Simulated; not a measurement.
# AlGa (singlet): one geometry, many settings at distance Al1–Ga2 = 3.018 Å

What do other methods and options give for AlGa (singlet) at this geometry, and how long do they take?

Program: an electronic-structure code, Gaussian basis. Level of theory: the settings change from run to run. These are calculated values, not measurements.

34 further runs of the same task are left out: 5 for a known fault of the program, 1 for a mislabelled method, 21 that didn't finish, 7 set aside as unsound or not needed.

### Step 1. The geometry

The geometry derives from a PBE0/def2-TZVP stationary point (not a proven minimum). One bond is set to the value named and the two fragments are kept rigid. No spin-orbit coupling is included. The filled d shell of Ga may be among the frozen orbitals whatever the setting's name suggests; the logs give the count.

2 atoms, charge 0, spin multiplicity 1.

Atoms are counted from 1 here; the program's logs count them from 0.

No contacts short enough for the rule that draws bonds.

### Step 2. CISD/def2-SVP

in.yaml

```yaml
crystal:
  periodic: [false, false, false]
  atoms:
    - {symbol: Al, position_ang: [0.000000, 0.000000, 0.000000]}
    - {symbol: Ga, position_ang: [0.000000, 0.000000, 3.018500]}
basis:
  gaussian: {orbitals: def2-SVP}
correlation: {active_space: {ras: {orbitals: [3, 0, 28], electrons: 6, max_holes: 2, max_particles: 2}, fixed_orbitals: true}}
```

Started as:

```
> dft run in.yaml --threads 1 --pin off --events-out ev --progress --plain --max-ram 2393MiB
```

Log:

```text
Functional definition: HF
  name "HF"
  cite "Fock, Z. Phys. 61, 126 (1930) doi:10.1007/BF01340294"
  parent pbe
  exchange = exact_x
  correlation = 0
477 factors; integrals over basis functions are off by at most 8.5e-4 eV
mean field evaluation 1: about -58906.1596 eV, gradient 4.2e0 eV
mean field evaluation 2: about -58906.1667 eV, gradient 4.3e0 eV
mean field evaluation 4: about -58906.3638 eV, gradient 4.2e-1 eV
mean field evaluation 8: about -58906.3656 eV, gradient 8.0e-4 eV
mean field evaluation 16: about -58905.3639 eV, gradient 1.1e-3 eV
mean field evaluation 32: about -58906.1776 eV, gradient 4.0e0 eV
mean field evaluation 64: about -58906.3644 eV, gradient 1.6e-1 eV
mean field -58906.36562496 eV, -2164.7690085486 hartree, gradient 5.7e-6 eV, S^2 0.000000; 10 other end points of the search recorded, 0 dependent functions left out
reference -58906.36562496 eV, -2164.7690085486 hartree; 22, 22 occupied and 28, 28 virtual orbitals, 477 factors
state -58909.17572588 eV, -2164.8722778525 hartree
Total energy: -58909.17572588 eV, -2164.8722778525 hartree
```

Run time: 1.1 s. Hardware: 1 thread of Arm Neoverse V2, shared host.

From the report: 2,719 determinants.

### Step 3. CCSDT on RHF/cc-pVDZ

in.yaml

```yaml
crystal:
  periodic: [false, false, false]
  atoms:
    - {symbol: Al, position_ang: [0.000000, 0.000000, 0.000000]}
    - {symbol: Ga, position_ang: [0.000000, 0.000000, 3.018500]}
basis:
  gaussian: {orbitals: cc-pVDZ}
magnetization: {spin_polarized: false}
correlation: {method: ccsdt, electrons: valence}
scf: {lower_state_search: off}
```

The command is unchanged.

Log (excerpt; [...] marks lines left out):

```text
Functional definition: HF
  name "HF"
  cite "Fock, Z. Phys. 61, 126 (1930) doi:10.1007/BF01340294"
  parent pbe
[...]
852 factors; integrals over basis functions are off by at most 1.3e-7 eV
[...]
mean field -58914.53986065 eV, -2165.0694061694 hartree, gradient 2.8e-6 eV, S^2 0.000000; 0 other end points of the search recorded, 0 dependent functions left out
14 core orbitals not correlated: weight in the atoms' cores, before any rotation towards them, 1.000 or more for the frozen orbitals, at most 0.000 for the correlated occupied ones
reference -58914.53986065 eV, -2165.0694061694 hartree; 8, 8 occupied and 23, 23 virtual orbitals, 852 factors
second order -2.66235238 eV of doubles, -0.00000000 eV of singles
cycle   1  -3.22850907 eV  change   -5.7e-1 eV  update   1.0e-1
[...]
cycle  22  -3.77110782 eV  change    1.5e-7 eV  update   8.2e-7
Total energy: -58918.31096847 eV, -2165.2079918257 hartree
Checks for a lower state left out: stability, starts, cluster_reference, orbital_swaps, neighbouring_geometries, increment
```

Run time: 3.6 s. Hardware: 1 thread of Arm Neoverse V2, shared host.

From the report: correlation -3.7711 eV; T1 0.012; largest double amplitude 0.18.

### Step 4. CCSD on RHF/STO-3G

in.yaml

```yaml
crystal:
  periodic: [false, false, false]
  atoms:
    - {symbol: Al, position_ang: [0.000000, 0.000000, 0.000000]}
    - {symbol: Ga, position_ang: [0.000000, 0.000000, 3.018500]}
basis:
  gaussian: {orbitals: STO-3G}
magnetization: {spin_polarized: false}
correlation: {method: ccsd, electrons: all}
output: {forces: true}
```

Launched as before.

Log (excerpt; [...] marks lines left out):

```text
Functional definition: HF
  name "HF"
  cite "Fock, Z. Phys. 61, 126 (1930) doi:10.1007/BF01340294"
  parent pbe
[...]
262 factors; integrals over basis functions are off by at most 3.3e-5 eV
[...]
mean field -58224.93239637 eV, -2139.7267992899 hartree, gradient 2.5e-6 eV, S^2 0.000000; 23 other end points of the search recorded, 0 dependent functions left out; unrestricted orbitals would lower it
[...]
determinant -58224.93239637 eV, -2139.7267992899 hartree, with singles and doubles -58230.43885414 eV, -2139.9291578805 hartree
determinant -58224.92548017 eV, -2139.7265451241 hartree, with singles and doubles -58230.35687838 eV, -2139.9261453270 hartree
determinant -58224.85657899 eV, -2139.7240130525 hartree, with singles and doubles -58231.90216576 eV, -2139.9829335908 hartree
determinant -58223.20068189 eV, -2139.6631599566 hartree, with singles and doubles -58225.39920237 eV, -2139.7439540938 hartree
[...]
determinant -58222.32129702 eV, -2139.6308431588 hartree, with singles and doubles -58229.04700744 eV, -2139.8780084579 hartree
determinant -58222.26516686 eV, -2139.6287804135 hartree, with singles and doubles -58229.00168047 eV, -2139.8763427225 hartree
[...]
unrestricted determinant -58230.66776946 eV, -2139.9375703635 hartree, S^2 1.7953
reference -58224.85657899 eV, -2139.7240130525 hartree; 22, 22 occupied and 5, 5 virtual orbitals, 262 factors
second order -2.56329643 eV of doubles, -0.00000000 eV of singles
cycle   1  -3.31850942 eV  change    -1.0e0 eV  update   1.9e-1
[...]
cycle  44  -7.03667707 eV  change    1.9e-6 eV  update   4.1e-6
WARN: these amplitudes may be one of several solutions (largest doubles amplitude 1.10, level shift 1.79 eV)
[...]
Total energy: -58231.89325605 eV, -2139.9826061651 hartree
Atom 0 at     0.000000     0.000000     0.000000 Å, force     0.000000     0.000000     1.824022 eV/Å
Atom 1 at     0.000000     0.000000     3.018500 Å, force    -0.000000    -0.000000    -1.824022 eV/Å
Dipole moment:     0.000000     0.000000    -1.528295 e Å
```

Run time: 7 s. Hardware: 1 thread of Arm Neoverse V2, shared host.

From the report: correlation -7.0367 eV; T1 0.076; largest double amplitude 1.10. The report flags that the cluster equations may have other roots.

### Step 5. CCSD/aug-cc-pVDZ

in.yaml

```yaml
crystal:
  periodic: [false, false, false]
  atoms:
    - {symbol: Al, position_ang: [0.000000, 0.000000, 0.000000]}
    - {symbol: Ga, position_ang: [0.000000, 0.000000, 3.018500]}
basis:
  gaussian: {orbitals: aug-cc-pVDZ}
magnetization: {spin_polarized: true, initial_magnetization: 0}
hamiltonian: {xc: {name: PBE}}
correlation: {method: ccsd, electrons: outside_noble_gas}
```

Same command.

Log (excerpt; [...] marks lines left out):

```text
Functional definition: PBE
  name "PBE"
  cite "Perdew, Burke & Ernzerhof, Phys. Rev. Lett. 77, 3865 (1996) doi:10.1103/PhysRevLett.77.3865"
  parent pbe
[...]
683 factors; integrals over basis functions are off by at most 6.8e-4 eV
[...]
mean field -58960.52046012 eV, -2166.7591620334 hartree, gradient 1.9e-6 eV, S^2 0.962231; 23 other end points of the search recorded, 0 dependent functions left out
19 core orbitals not correlated: weight in the atoms' cores, before any rotation towards them, 0.999 or more for the frozen orbitals, at most 0.000 for the correlated occupied ones
reference -58914.41017775 eV, -2165.0646404108 hartree; 3, 3 occupied and 41, 41 virtual orbitals, 683 factors
second order -2.13254439 eV of doubles, -0.18572022 eV of singles
cycle   1  -2.80274869 eV  change   -4.9e-1 eV  update   8.1e-2
[...]
cycle  20  -3.07033254 eV  change    2.5e-6 eV  update   4.1e-6
WARN: the results are in doubt because among natural orbitals full CI differs from the method by +0.120 eV
Total energy: -58917.48051029 eV, -2165.1774730505 hartree
In doubt: among natural orbitals full CI differs from the method by +0.120 eV
```

Wall time 28 s (1 thread of Arm Neoverse V2, shared host).

From the report: ⟨S²⟩ of the determinant 0.962 (pure singlet: 0.00); correlation -3.0703 eV; T1 0.059; largest double amplitude 0.05. The determinant is far from a pure spin state, so its energy mixes those of several spin states (harmless only where they are near-degenerate, as at dissociation). The orbitals are Kohn-Sham ones, so correlation energy and T1 don't compare with those on Hartree-Fock orbitals. Mind the lines of doubt at the end of the log.

### Step 6. BCCD(T) on UHF/def2-SVP

in.yaml

```yaml
crystal:
  periodic: [false, false, false]
  atoms:
    - {symbol: Al, position_ang: [0.000000, 0.000000, 0.000000]}
    - {symbol: Ga, position_ang: [0.000000, 0.000000, 3.018500]}
basis:
  gaussian: {orbitals: def2-SVP}
magnetization: {spin_polarized: true, initial_magnetization: 0}
correlation: {method: bccd_t, electrons: valence}
output: {forces: true}
```

The command is unchanged.

Log (excerpt; [...] marks lines left out):

```text
Functional definition: HF
  name "HF"
  cite "Fock, Z. Phys. 61, 126 (1930) doi:10.1007/BF01340294"
  parent pbe
[...]
477 factors; integrals over basis functions are off by at most 8.5e-4 eV
[...]
mean field -58906.87517554 eV, -2164.7877341871 hartree, gradient 2.4e-6 eV, S^2 1.070379; 31 other end points of the search recorded, 0 dependent functions left out
determinant -58906.87517554 eV, -2164.7877341871 hartree, with singles and doubles -58913.05571516 eV, -2165.0148648289 hartree
determinant -58906.72550028 eV, -2164.7822337225 hartree, with singles and doubles -58912.97716919 eV, -2165.0119783176 hartree
determinant -58906.28821738 eV, -2164.7661638723 hartree, with singles and doubles -58912.55395430 eV, -2164.9964254574 hartree
determinant -58906.07907147 eV, -2164.7584779019 hartree, with singles and doubles -58912.31364895 eV, -2164.9875943987 hartree
[...]
14 core orbitals not correlated: weight in the atoms' cores, before any rotation towards them, 1.000 or more for the frozen orbitals, at most 0.000 for the correlated occupied ones
reference -58906.87517554 eV, -2164.7877341871 hartree; 8, 8 occupied and 28, 28 virtual orbitals, 477 factors
second order -5.70078917 eV of doubles, -0.00000000 eV of singles
cycle   1  -6.16989254 eV  change    1.7e-2 eV  update   1.8e-2
[...]
cycle  24  -6.14918022 eV  change   -6.1e-8 eV  update   1.0e-7
perturbative correction -0.29245738 eV, -0.0107476103 hartree
WARN: the results are in doubt because among natural orbitals full CI differs from the method by +0.159 eV
[...]
Total energy: -58913.31681313 eV, -2165.0244600023 hartree
Atom 0 at     0.000000     0.000000     0.000000 Å, force     0.000000     0.000000     0.499192 eV/Å
Atom 1 at     0.000000     0.000000     3.018500 Å, force    -0.000000    -0.000000    -0.499192 eV/Å
Dipole moment:     0.000000     0.000000    -0.035136 e Å
In doubt: among natural orbitals full CI differs from the method by +0.159 eV
```

It took 30 s on 1 thread of Arm Neoverse V2, shared host.

From the report: ⟨S²⟩ of the determinant 1.070 (pure singlet: 0.00); correlation -6.4416 eV; largest double amplitude 0.07. The determinant is far from a pure spin state, so its energy mixes those of several spin states (harmless only where they are near-degenerate, as at dissociation). Mind the lines of doubt at the end of the log.

### Step 7. CCSDT/cc-pVDZ

in.yaml

```yaml
crystal:
  periodic: [false, false, false]
  atoms:
    - {symbol: Al, position_ang: [0.000000, 0.000000, 0.000000]}
    - {symbol: Ga, position_ang: [0.000000, 0.000000, 3.018500]}
basis:
  gaussian: {orbitals: cc-pVDZ}
magnetization: {spin_polarized: false}
hamiltonian: {xc: {name: PBE0}}
correlation: {method: ccsdt, electrons: valence}
scf: {lower_state_search: light}
output: {forces: true}
```

The command is unchanged.

Log (excerpt; [...] marks lines left out):

```text
Functional definition: PBE0
  name "PBE0"
  cite "Adamo & Barone, J. Chem. Phys. 110, 6158 (1999) doi:10.1063/1.478522"
  cite "Perdew, Burke & Ernzerhof, Phys. Rev. Lett. 77, 3865 (1996) doi:10.1103/PhysRevLett.77.3865"
  parent pbe
[...]
852 factors; integrals over basis functions are off by at most 1.3e-7 eV
[...]
mean field -58961.73300898 eV, -2166.8037223819 hartree, gradient 2.6e-6 eV, S^2 0.000000; 8 other end points of the search recorded, 0 dependent functions left out; unrestricted orbitals would lower it
14 core orbitals not correlated: weight in the atoms' cores, before any rotation towards them, 1.000 or more for the frozen orbitals, at most 0.000 for the correlated occupied ones
reference -58914.22556957 eV, -2165.0578561853 hartree; 8, 8 occupied and 23, 23 virtual orbitals, 852 factors
second order -2.87521235 eV of doubles, -0.23197903 eV of singles
cycle   1  -3.52553578 eV  change   -4.3e-1 eV  update   9.8e-2
[...]
cycle  26  -4.05111214 eV  change   -1.4e-7 eV  update   2.5e-7
[...]
Total energy: -58918.27668171 eV, -2165.2067318104 hartree
Atom 0 at     0.000000     0.000000     0.000000 Å, force     0.000000     0.000000    -0.028547 eV/Å
Atom 1 at     0.000000     0.000000     3.018500 Å, force    -0.000000     0.000000     0.028547 eV/Å
Dipole moment:    -0.000000    -0.000000     0.033672 e Å
```

Run time: 27 s. Hardware: 1 thread of Arm Neoverse V2, shared host; peak memory 0.26 GiB.

From the report: correlation -4.0511 eV; T1 0.012; largest double amplitude 0.18. The orbitals are Kohn-Sham ones, so correlation energy and T1 don't compare with those on Hartree-Fock orbitals.

### Step 8. The runs in one table

 † marks a result that the program doubts.

```
                               level         correlated  functions  energy (eV)   time
                       CISD/def2-SVP  outside noble gas         50  -58909.1757  1.1 s
                CCSDT on RHF/cc-pVDZ            valence         45  -58918.3110  3.6 s
                CCSD on RHF/STO-3G †                all         27  -58231.8933    7 s
CCSD/aug-cc-pVDZ (on PBE orbitals) †  outside noble gas         63  -58917.4805   28 s
           BCCD(T) on UHF/def2-SVP †            valence         50  -58913.3168   30 s
    CCSDT/cc-pVDZ (on PBE0 orbitals)            valence         45  -58918.2767   27 s
```

### Step 9. Summary of results

| quantity | value |
| --- | --- |
| runs | 6 |
| quickest | CISD/def2-SVP, 1.1 s |
| slowest | BCCD(T) on UHF/def2-SVP †, 30 s |

Total energies in different bases, with other cores or another treatment of relativity can't be set against each other. BCCD(T) on UHF/def2-SVP † took 26 times as long as CISD/def2-SVP; the jobs differ in more than the method.
